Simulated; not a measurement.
# GaAs: one atom moved over a plane

This session takes GaAs and sets out to map the energy of atom 2 (As) over a plane.

Computed with an electronic-structure code (DFT r2SCAN, scalar-relativistic, plane waves, PAW, unless a step's input says otherwise).

### 1 The system as given

The structure is cubic, space group F-43m (No. 216). The conventional cell has a = 5.654 Å, b = 5.654 Å, c = 5.654 Å, α = 90.00°, β = 90.00°, γ = 90.00°. Ga (site symmetry -43m) is surrounded by 4 As at 2.45 Å. Around As (site symmetry -43m) lie 4 Ga at 2.45 Å.

Coordinates:

```cif
data_structure
_symmetry_space_group_name_H-M 'P 1'
_symmetry_Int_Tables_number 1
_cell_length_a 3.9978
_cell_length_b 3.9978
_cell_length_c 3.9978
_cell_angle_alpha 60.000
_cell_angle_beta 60.000
_cell_angle_gamma 60.000
_cell_volume 45.18
loop_
_atom_site_label
_atom_site_type_symbol
_atom_site_fract_x
_atom_site_fract_y
_atom_site_fract_z
_atom_site_occupancy
Ga1 Ga 0.00000 0.00000 0.00000 1
As1 As 0.75000 0.75000 0.75000 1
```

No relaxation comes first: the listed cell is the starting point.

### 2 Zero of energy

The reference gives a free energy of -8655.7539 eV, pressure 0.50 GPa, largest force 0.000 eV/Å and gap on the mesh 1.02 eV. It was computed beforehand with the settings of the runs below.

### 3 The scan: one atom moved over a plane

Atom 2 (As) is moved by p along (0.707, 0.707, 0.000) and q along (0.000, 0.000, 1.000) (Å), all else fixed; its images in the other cells move with it. Points alike by symmetry are run once.

### 4 p = -0.450, q = -0.450

Contents of input.yaml:

```yaml
crystal:
  lattice:
    - [0.0, 2.82685, 2.82685]
    - [2.82685, 0.0, 2.82685]
    - [2.82685, 2.82685, 0.0]
  atoms:
    - { symbol: Ga, position: [0.0, 0.0, 0.0] }
    - { symbol: As, position: [0.6704061057, 0.6704061057, 0.7170311295] }
basis:
  ecutwfc: 500
kpoints:
  mp_grid: { grid: [8, 8, 8] }
hamiltonian:
  xc: r2scan
scf:
  occupations: { method: gaussian, width: 0.05 }
output:
  forces: true
  stress: true
  eigenvalues: true
```

Launch:

```
$ dft run input.yaml --threads 1 --pin off --max-ram 2560MiB --backend cpu --events-out ev --progress --plain --runs-dir out
```

Log, shortened:

```text
Warning: RAYON_NUM_THREADS=1 ignored (pool sized by the plan → 1); use --threads N
[...]
Pseudopotentials: kind: paw
Pseudopotential: Ga, paw, valence charge 13, recommended cutoff 500 eV (meta_gga), Ga.paw
Pseudopotential: As, paw, valence charge 15, recommended cutoff 500 eV (meta_gga), As.paw
Functional definition: r2SCAN
[...]
Crystal: 2 atoms, lattice volume = 45.179 Å³
Basis set: ecut = 500 eV, 1139 PW (Γ), exchange–correlation on 120×120×120 points (64 copies of the dense FFT grid, shifted against one another)
Bands: 18, of which v1, the nominal top of the filled ones, is band 14 counted from 1 (13 counted from 0)
Symmetry: 2 space group operations
Space group: Cm (ITA 8), of the structure as read, at distance tolerance 3.6e-5 Å
k-points: 150 of 512 (time reversal used)
[...]
SCF iter   1: F=—  HF=-8654.850747 eV  |F-HF|=—  |Δ(HF+E_count)|=         —  Δρ=9.31e-3  dr2=1.55e-2  dr2_τ=5.38e-3  ethr=1.77e-3  ⟨swp⟩=5.8  Hψ=13581  notcnv=0
[...]
SCF iter   6: F=-8654.859093 eV  HF=-8654.859093 eV  |F-HF|=4.63e-8  |Δ(HF+E_count)|=   4.16e-7  Δρ=1.68e-5  dr2=7.05e-8  dr2_τ=1.85e-9  ethr=3.57e-10  ⟨swp⟩=3.8  Hψ=13111  notcnv=0
[...]
SCF converged after 6 iterations
Free energy (F): -8654.859093 eV
[...]
E sigma→0 (E₀):  -8654.858964 eV
Entropy (-TS):   -0.000258 eV (-0.129 meV/atom)
Fermi energy:    8.577534 eV
[...]
--- Forces (eV/Å), atoms counted from 1 ---
  atom   1  Ga    -0.13658347    -0.13658347    -1.95059079
  atom   2  As     0.13655050     0.13655050     1.95054960
[...]
--- Stress (GPa, compression-positive) ---
        6.614363      -6.055820      -1.119023
       -6.055820       6.614363      -1.119023
       -1.119025      -1.119025       2.699421
  P = ⅓ Tr σ = 5.3094 GPa (53.094 kbar)
--- Band table (eV; the first three rows and the last of 150) ---
  k-point 0: bands = ["-27.8991", "-27.8987", "-27.8074", "-27.7943", "-27.7869", "-7.8241", "-7.7189", "-7.6846", "-7.6096", "-7.6069", "-5.2414", "6.6313", "7.4315", "8.4553", "8.9642", "12.1712", "12.9591", "13.1194"]
[...]
```

Run time: 11 s. Hardware: 1 thread of Intel Xeon 6975P-C (Granite Rapids), shared host; peak memory 0.63 GiB.

### 5 p = -0.450, q = 0.000

input.yaml, as its differences from that of step 4:

```diff
@@ -7,3 +7,3 @@
     - { symbol: Ga, position: [0.0, 0.0, 0.0] }
-    - { symbol: As, position: [0.6704061057, 0.6704061057, 0.7170311295] }
+    - { symbol: As, position: [0.75, 0.75, 0.6374372352] }
 basis:
```

Launch:

```
$ dft run input.yaml --threads 1 --pin off --max-ram 2560MiB --backend cpu --events-out ev --progress --plain --runs-dir out
```

Log, shortened:

```text
[...]
SCF converged after 7 iterations
Free energy (F): -8654.753854 eV
[...]
E sigma→0 (E₀):  -8654.753824 eV
Entropy (-TS):   -0.000059 eV (-0.030 meV/atom)
Fermi energy:    8.561722 eV
[...]
--- Forces (eV/Å), atoms counted from 1 ---
  atom   1  Ga    -3.26598324    -3.26598324     2.91844443
  atom   2  As     3.26597937     3.26597937    -2.91844524
[...]
--- Stress (GPa, compression-positive) ---
        5.233183       7.137931     -10.026978
        7.137931       5.233183     -10.026978
      -10.026978     -10.026978      10.551070
  P = ⅓ Tr σ = 7.0058 GPa (70.058 kbar)
--- Band table (eV; the first three rows and the last of 150) ---
  k-point 0: bands = ["-27.9489", "-27.9172", "-27.8744", "-27.8350", "-27.8343", "-7.9127", "-7.6652", "-7.6445", "-7.5724", "-7.5663", "-5.2751", "6.4755", "8.1064", "8.6071", "8.9123", "11.5890", "12.0055", "13.3093"]
[...]
```

Run time: 12 s. Hardware: 1 thread of Intel Xeon 6975P-C (Granite Rapids), shared host; peak memory 0.62 GiB.

### 6 p = -0.450, q = 0.450

input.yaml, as its differences from that of step 5:

```diff
@@ -7,3 +7,3 @@
     - { symbol: Ga, position: [0.0, 0.0, 0.0] }
-    - { symbol: As, position: [0.75, 0.75, 0.6374372352] }
+    - { symbol: As, position: [0.8295938943, 0.8295938943, 0.557843341] }
 basis:
```

Launch:

```
$ dft run input.yaml --threads 1 --pin off --max-ram 2560MiB --backend cpu --events-out ev --progress --plain --runs-dir out
```

Log, shortened:

```text
Warning: RAYON_NUM_THREADS=1 ignored (pool sized by the plan → 1); use --threads N
[...]
Pseudopotentials: kind: paw
Pseudopotential: Ga, paw, valence charge 13, recommended cutoff 500 eV (meta_gga), Ga.paw
Pseudopotential: As, paw, valence charge 15, recommended cutoff 500 eV (meta_gga), As.paw
Functional definition: r2SCAN
[...]
Crystal: 2 atoms, lattice volume = 45.179 Å³
Basis set: ecut = 500 eV, 1139 PW (Γ), exchange–correlation on 120×120×120 points (64 copies of the dense FFT grid, shifted against one another)
Bands: 18, of which v1, the nominal top of the filled ones, is band 14 counted from 1 (13 counted from 0)
Symmetry: 2 space group operations
Space group: Cm (ITA 8), of the structure as read, at distance tolerance 3.6e-5 Å
k-points: 150 of 512 (time reversal used)
[...]
SCF iter   1: F=—  HF=-8652.000052 eV  |F-HF|=—  |Δ(HF+E_count)|=         —  Δρ=7.62e-3  dr2=1.27e-2  dr2_τ=1.35e-2  ethr=1.77e-3  ⟨swp⟩=5.9  Hψ=13254  notcnv=0
[...]
SCF iter   8: F=-8652.009848 eV  HF=-8652.009848 eV  |F-HF|=7.29e-9  |Δ(HF+E_count)|=   1.80e-7  Δρ=4.64e-6  dr2=1.22e-8  dr2_τ=1.35e-10  ethr=3.57e-10  ⟨swp⟩=5.2  Hψ=12470  notcnv=0
[...]
SCF converged after 8 iterations
Free energy (F): -8652.009848 eV
[...]
E sigma→0 (E₀):  -8652.009512 eV
Entropy (-TS):   -0.000673 eV (-0.336 meV/atom)
Fermi energy:    8.277284 eV
[...]
--- Forces (eV/Å), atoms counted from 1 ---
  atom   1  Ga    -9.95028833    -9.95028833     9.10622083
  atom   2  As     9.95030647     9.95030647    -9.10624294
[...]
--- Stress (GPa, compression-positive) ---
       28.820532      32.233486     -28.954113
       32.233486      28.820532     -28.954113
      -28.954112     -28.954112      21.476924
  P = ⅓ Tr σ = 26.3727 GPa (263.727 kbar)
--- Band table (eV; the first three rows and the last of 150) ---
  k-point 0: bands = ["-28.3247", "-28.1818", "-28.1658", "-28.0129", "-28.0121", "-9.0608", "-8.3911", "-8.3706", "-8.1111", "-8.1102", "-5.3822", "5.9414", "8.3342", "8.3887", "8.7576", "11.3740", "11.7683", "14.4296"]
[...]
```

Wall time 11 s (1 thread of Intel Xeon 6975P-C (Granite Rapids), shared host); peak memory 0.62 GiB.

### 7 Point p = 0.000, q = -0.450

input.yaml, as its differences from that of step 6:

```diff
@@ -7,3 +7,3 @@
     - { symbol: Ga, position: [0.0, 0.0, 0.0] }
-    - { symbol: As, position: [0.8295938943, 0.8295938943, 0.557843341] }
+    - { symbol: As, position: [0.6704061057, 0.6704061057, 0.8295938943] }
 basis:
```

Launch:

```
$ dft run input.yaml --threads 1 --pin off --max-ram 2560MiB --backend cpu --events-out ev --progress --plain --runs-dir out
```

Log, shortened:

```text
Warning: RAYON_NUM_THREADS=1 ignored (pool sized by the plan → 1); use --threads N
[...]
Pseudopotentials: kind: paw
Pseudopotential: Ga, paw, valence charge 13, recommended cutoff 500 eV (meta_gga), Ga.paw
Pseudopotential: As, paw, valence charge 15, recommended cutoff 500 eV (meta_gga), As.paw
Functional definition: r2SCAN
[...]
Crystal: 2 atoms, lattice volume = 45.179 Å³
Basis set: ecut = 500 eV, 1139 PW (Γ), exchange–correlation on 120×120×120 points (64 copies of the dense FFT grid, shifted against one another)
Bands: 18, of which v1, the nominal top of the filled ones, is band 14 counted from 1 (13 counted from 0)
Symmetry: 4 space group operations
Space group: Imm2 (ITA 44), of the structure as read, at distance tolerance 3.6e-5 Å
k-points: 95 of 512 (time reversal used)
[...]
SCF iter   1: F=—  HF=-8654.859736 eV  |F-HF|=—  |Δ(HF+E_count)|=         —  Δρ=7.85e-3  dr2=1.10e-2  dr2_τ=5.54e-3  ethr=1.77e-3  ⟨swp⟩=5.9  Hψ=8904  notcnv=0
[...]
SCF iter   6: F=-8654.869115 eV  HF=-8654.869114 eV  |F-HF|=1.28e-7  |Δ(HF+E_count)|=   6.26e-7  Δρ=1.86e-5  dr2=6.73e-8  dr2_τ=1.91e-9  ethr=3.57e-10  ⟨swp⟩=3.5  Hψ=7734  notcnv=0
[...]
SCF converged after 6 iterations
Free energy (F): -8654.869115 eV
[...]
E sigma→0 (E₀):  -8654.869038 eV
Entropy (-TS):   -0.000154 eV (-0.077 meV/atom)
Fermi energy:    8.588773 eV
[...]
--- Forces (eV/Å), atoms counted from 1 ---
  atom   1  Ga    -0.00000000    -0.00000000    -3.59406911
  atom   2  As     0.00000000    -0.00000000     3.59408911
[...]
--- Stress (GPa, compression-positive) ---
        8.406883     -11.973081       0.000000
      -11.973081       8.406883       0.000000
       -0.000000       0.000000       1.525701
  P = ⅓ Tr σ = 6.1132 GPa (61.132 kbar)
--- Band table (eV; the first three rows and the last of 95) ---
  k-point 0: bands = ["-27.9227", "-27.9123", "-27.8626", "-27.8295", "-27.8241", "-7.8409", "-7.7070", "-7.6070", "-7.5676", "-7.5606", "-5.2621", "6.2708", "8.2801", "8.5884", "8.9686", "11.6781", "11.9150", "13.2895"]
[...]
```

It took 7 s on 1 thread of Intel Xeon 6975P-C (Granite Rapids), shared host; peak memory 0.58 GiB.

### 8 Point p = -0.450, q = -0.225

input.yaml, as its differences from that of step 7:

```diff
@@ -7,3 +7,3 @@
     - { symbol: Ga, position: [0.0, 0.0, 0.0] }
-    - { symbol: As, position: [0.6704061057, 0.6704061057, 0.8295938943] }
+    - { symbol: As, position: [0.7102030529, 0.7102030529, 0.6772341824] }
 basis:
```

Launch:

```
$ dft run input.yaml --threads 1 --pin off --max-ram 2560MiB --backend cpu --events-out ev --progress --plain --runs-dir out
```

Log, shortened:

```text
Warning: RAYON_NUM_THREADS=1 ignored (pool sized by the plan → 1); use --threads N
[...]
Pseudopotentials: kind: paw
Pseudopotential: Ga, paw, valence charge 13, recommended cutoff 500 eV (meta_gga), Ga.paw
Pseudopotential: As, paw, valence charge 15, recommended cutoff 500 eV (meta_gga), As.paw
Functional definition: r2SCAN
[...]
Crystal: 2 atoms, lattice volume = 45.179 Å³
Basis set: ecut = 500 eV, 1139 PW (Γ), exchange–correlation on 120×120×120 points (64 copies of the dense FFT grid, shifted against one another)
Bands: 18, of which v1, the nominal top of the filled ones, is band 14 counted from 1 (13 counted from 0)
Symmetry: 2 space group operations
Space group: Cm (ITA 8), of the structure as read, at distance tolerance 3.6e-5 Å
k-points: 150 of 512 (time reversal used)
[...]
SCF iter   1: F=—  HF=-8655.073895 eV  |F-HF|=—  |Δ(HF+E_count)|=         —  Δρ=8.80e-3  dr2=1.34e-2  dr2_τ=5.09e-3  ethr=1.77e-3  ⟨swp⟩=5.9  Hψ=13452  notcnv=0
[...]
SCF iter   8: F=-8655.082340 eV  HF=-8655.082340 eV  |F-HF|=2.62e-9  |Δ(HF+E_count)|=   1.25e-7  Δρ=6.17e-6  dr2=2.46e-8  dr2_τ=1.62e-10  ethr=3.57e-10  ⟨swp⟩=5.1  Hψ=11676  notcnv=0
[...]
SCF converged after 8 iterations
Free energy (F): -8655.082340 eV
[...]
E sigma→0 (E₀):  -8655.082178 eV
Entropy (-TS):   -0.000325 eV (-0.162 meV/atom)
Fermi energy:    8.563075 eV
[...]
--- Forces (eV/Å), atoms counted from 1 ---
  atom   1  Ga    -1.43446361    -1.43446361     0.10795727
  atom   2  As     1.43449834     1.43449834    -0.10792755
[...]
--- Stress (GPa, compression-positive) ---
        3.490765      -0.222809      -4.361401
       -0.222809       3.490765      -4.361401
       -4.361401      -4.361401       5.757847
  P = ⅓ Tr σ = 4.2465 GPa (42.465 kbar)
--- Band table (eV; the first three rows and the last of 150) ---
  k-point 0: bands = ["-27.8989", "-27.8944", "-27.8210", "-27.8113", "-27.8057", "-7.6966", "-7.6049", "-7.6026", "-7.5094", "-7.5074", "-5.2551", "6.8837", "7.4199", "8.6071", "8.9356", "12.1907", "12.5090", "12.7366"]
[...]
```

Run time: 18 s. Hardware: 1 thread of Intel Xeon 6975P-C (Granite Rapids), shared host; peak memory 0.63 GiB.

### 9 Point p = -0.450, q = 0.225

input.yaml, as its differences from that of step 8:

```diff
@@ -7,3 +7,3 @@
     - { symbol: Ga, position: [0.0, 0.0, 0.0] }
-    - { symbol: As, position: [0.7102030529, 0.7102030529, 0.6772341824] }
+    - { symbol: As, position: [0.7897969471, 0.7897969471, 0.5976402881] }
 basis:
```

Launch:

```
$ dft run input.yaml --threads 1 --pin off --max-ram 2560MiB --backend cpu --events-out ev --progress --plain --runs-dir out
```

Log, shortened:

```text
[...]
SCF converged after 6 iterations
Free energy (F): -8653.737543 eV
[...]
E sigma→0 (E₀):  -8653.737468 eV
Entropy (-TS):   -0.000150 eV (-0.075 meV/atom)
Fermi energy:    8.516327 eV
[...]
--- Forces (eV/Å), atoms counted from 1 ---
  atom   1  Ga    -5.97260259    -5.97260259     6.13795780
  atom   2  As     5.97261330     5.97261330    -6.13797697
[...]
--- Stress (GPa, compression-positive) ---
       13.388044      17.348017     -18.603084
       17.348017      13.388044     -18.603084
      -18.603082     -18.603082      16.487035
  P = ⅓ Tr σ = 14.4210 GPa (144.210 kbar)
--- Band table (eV; the first three rows and the last of 150) ---
  k-point 0: bands = ["-28.0788", "-27.9950", "-27.9831", "-27.8931", "-27.8924", "-8.3959", "-7.9354", "-7.9241", "-7.7864", "-7.7849", "-5.3195", "6.1927", "8.4598", "8.5060", "8.8554", "11.3962", "11.6115", "13.8749"]
[...]
```

Wall time 10 s (1 thread of Intel Xeon 6975P-C (Granite Rapids), shared host); peak memory 0.61 GiB.

### 10 Point p = -0.225, q = -0.450

input.yaml, as its differences from that of step 9:

```diff
@@ -7,3 +7,3 @@
     - { symbol: Ga, position: [0.0, 0.0, 0.0] }
-    - { symbol: As, position: [0.7897969471, 0.7897969471, 0.5976402881] }
+    - { symbol: As, position: [0.6704061057, 0.6704061057, 0.7733125119] }
 basis:
```

Launch:

```
$ dft run input.yaml --threads 1 --pin off --max-ram 2560MiB --backend cpu --events-out ev --progress --plain --runs-dir out
```

Log, shortened:

```text
[...]
SCF converged after 6 iterations
Free energy (F): -8654.872821 eV
[...]
E sigma→0 (E₀):  -8654.872671 eV
Entropy (-TS):   -0.000299 eV (-0.150 meV/atom)
Fermi energy:    8.574749 eV
[...]
--- Forces (eV/Å), atoms counted from 1 ---
  atom   1  Ga     0.01160384     0.01160384    -3.17094025
  atom   2  As    -0.01160445    -0.01160445     3.17094372
[...]
--- Stress (GPa, compression-positive) ---
        7.918917     -10.352044      -0.475961
      -10.352044       7.918917      -0.475961
       -0.475960      -0.475960       1.704378
  P = ⅓ Tr σ = 5.8474 GPa (58.474 kbar)
--- Band table (eV; the first three rows and the last of 150) ---
  k-point 0: bands = ["-27.9175", "-27.9121", "-27.8473", "-27.8201", "-27.8166", "-7.8324", "-7.7076", "-7.6259", "-7.5753", "-7.5724", "-5.2580", "6.3650", "7.9971", "8.5921", "8.9401", "11.7639", "12.3173", "13.2019"]
[...]
```

Wall time 12 s (1 thread of Intel Xeon 6975P-C (Granite Rapids), shared host); peak memory 0.6 GiB.

### 11 At p = -0.225, q = 0.000

input.yaml, as its differences from that of step 10:

```diff
@@ -7,3 +7,3 @@
     - { symbol: Ga, position: [0.0, 0.0, 0.0] }
-    - { symbol: As, position: [0.6704061057, 0.6704061057, 0.7733125119] }
+    - { symbol: As, position: [0.75, 0.75, 0.6937186176] }
 basis:
```

Launch:

```
$ dft run input.yaml --threads 1 --pin off --max-ram 2560MiB --backend cpu --events-out ev --progress --plain --runs-dir out
```

Log, shortened:

```text
[...]
SCF converged after 7 iterations
Free energy (F): -8655.511100 eV
[...]
E sigma→0 (E₀):  -8655.511100 eV
Fermi energy:    8.696124 eV
[...]
--- Forces (eV/Å), atoms counted from 1 ---
  atom   1  Ga    -1.54129863    -1.54129863     0.69368395
  atom   2  As     1.54130195     1.54130195    -0.69368905
[...]
--- Stress (GPa, compression-positive) ---
        1.681984       1.906068      -4.258385
        1.906068       1.681984      -4.258385
       -4.258385      -4.258385       2.702181
  P = ⅓ Tr σ = 2.0220 GPa (20.220 kbar)
--- Band table (eV; the first three rows and the last of 150) ---
  k-point 0: bands = ["-27.8802", "-27.8677", "-27.8448", "-27.8302", "-27.8285", "-7.4648", "-7.3890", "-7.3819", "-7.3053", "-7.3040", "-5.2684", "7.1831", "7.9845", "8.4986", "8.9495", "11.7154", "11.8755", "12.5829"]
[...]
```

Wall time 11 s (1 thread of Intel Xeon 6975P-C (Granite Rapids), shared host); peak memory 0.63 GiB.

### 12 Point p = -0.225, q = 0.450

input.yaml, as its differences from that of step 11:

```diff
@@ -7,3 +7,3 @@
     - { symbol: Ga, position: [0.0, 0.0, 0.0] }
-    - { symbol: As, position: [0.75, 0.75, 0.6937186176] }
+    - { symbol: As, position: [0.8295938943, 0.8295938943, 0.6141247234] }
 basis:
```

Launch:

```
$ dft run input.yaml --threads 1 --pin off --max-ram 2560MiB --backend cpu --events-out ev --progress --plain --runs-dir out
```

Log, shortened:

```text
[...]
SCF converged after 6 iterations
Free energy (F): -8654.210398 eV
[...]
E sigma→0 (E₀):  -8654.210332 eV
Entropy (-TS):   -0.000132 eV (-0.066 meV/atom)
Fermi energy:    8.509209 eV
[...]
--- Forces (eV/Å), atoms counted from 1 ---
  atom   1  Ga    -4.25535341    -4.25535341     4.77151718
  atom   2  As     4.25537447     4.25537447    -4.77150264
[...]
--- Stress (GPa, compression-positive) ---
       13.423173      16.850409     -11.371144
       16.850409      13.423173     -11.371144
      -11.371149     -11.371149       5.916120
  P = ⅓ Tr σ = 10.9208 GPa (109.208 kbar)
--- Band table (eV; the first three rows and the last of 150) ---
  k-point 0: bands = ["-28.0119", "-27.9583", "-27.9253", "-27.8624", "-27.8595", "-8.1915", "-7.8467", "-7.7949", "-7.7116", "-7.7083", "-5.2907", "6.1395", "8.3903", "8.5285", "8.9161", "11.4530", "11.8649", "13.6900"]
[...]
```

Run time: 10 s. Hardware: 1 thread of Intel Xeon 6975P-C (Granite Rapids), shared host; peak memory 0.62 GiB.

### 13 Point p = 0.000, q = -0.225

input.yaml, as its differences from that of step 12:

```diff
@@ -7,3 +7,3 @@
     - { symbol: Ga, position: [0.0, 0.0, 0.0] }
-    - { symbol: As, position: [0.8295938943, 0.8295938943, 0.6141247234] }
+    - { symbol: As, position: [0.7102030529, 0.7102030529, 0.7897969471] }
 basis:
```

Launch:

```
$ dft run input.yaml --threads 1 --pin off --max-ram 2560MiB --backend cpu --events-out ev --progress --plain --runs-dir out
```

Log, shortened:

```text
Warning: RAYON_NUM_THREADS=1 ignored (pool sized by the plan → 1); use --threads N
[...]
Pseudopotentials: kind: paw
Pseudopotential: Ga, paw, valence charge 13, recommended cutoff 500 eV (meta_gga), Ga.paw
Pseudopotential: As, paw, valence charge 15, recommended cutoff 500 eV (meta_gga), As.paw
Functional definition: r2SCAN
[...]
Crystal: 2 atoms, lattice volume = 45.179 Å³
Basis set: ecut = 500 eV, 1139 PW (Γ), exchange–correlation on 120×120×120 points (64 copies of the dense FFT grid, shifted against one another)
Bands: 18, of which v1, the nominal top of the filled ones, is band 14 counted from 1 (13 counted from 0)
Symmetry: 4 space group operations
Space group: Imm2 (ITA 44), of the structure as read, at distance tolerance 3.6e-5 Å
k-points: 95 of 512 (time reversal used)
[...]
SCF iter   1: F=—  HF=-8655.509033 eV  |F-HF|=—  |Δ(HF+E_count)|=         —  Δρ=8.04e-3  dr2=1.08e-2  dr2_τ=4.70e-3  ethr=1.77e-3  ⟨swp⟩=5.7  Hψ=8373  notcnv=0
[...]
SCF iter   7: F=-8655.518376 eV  HF=-8655.518376 eV  |F-HF|=6.91e-9  |Δ(HF+E_count)|=   3.27e-8  Δρ=4.10e-6  dr2=1.14e-8  dr2_τ=4.74e-11  ethr=3.57e-10  ⟨swp⟩=5.0  Hψ=6627  notcnv=0
[...]
SCF converged after 7 iterations
Free energy (F): -8655.518376 eV
[...]
E sigma→0 (E₀):  -8655.518376 eV
Fermi energy:    8.718118 eV
[...]
--- Forces (eV/Å), atoms counted from 1 ---
  atom   1  Ga    -0.00000000    -0.00000000    -2.05059115
  atom   2  As     0.00000000    -0.00000000     2.05059476
[...]
--- Stress (GPa, compression-positive) ---
        2.571654      -5.771996      -0.000000
       -5.771996       2.571654       0.000000
       -0.000000       0.000000       0.764432
  P = ⅓ Tr σ = 1.9692 GPa (19.692 kbar)
--- Band table (eV; the first three rows and the last of 95) ---
  k-point 0: bands = ["-27.8742", "-27.8721", "-27.8414", "-27.8330", "-27.8260", "-7.4429", "-7.4191", "-7.3693", "-7.3059", "-7.3021", "-5.2673", "7.1415", "8.0405", "8.4831", "8.9531", "11.7012", "11.8914", "12.5782"]
[...]
```

Wall time 7.7 s (1 thread of Intel Xeon 6975P-C (Granite Rapids), shared host); peak memory 0.58 GiB.

(Part 1 of 2 ends here.)
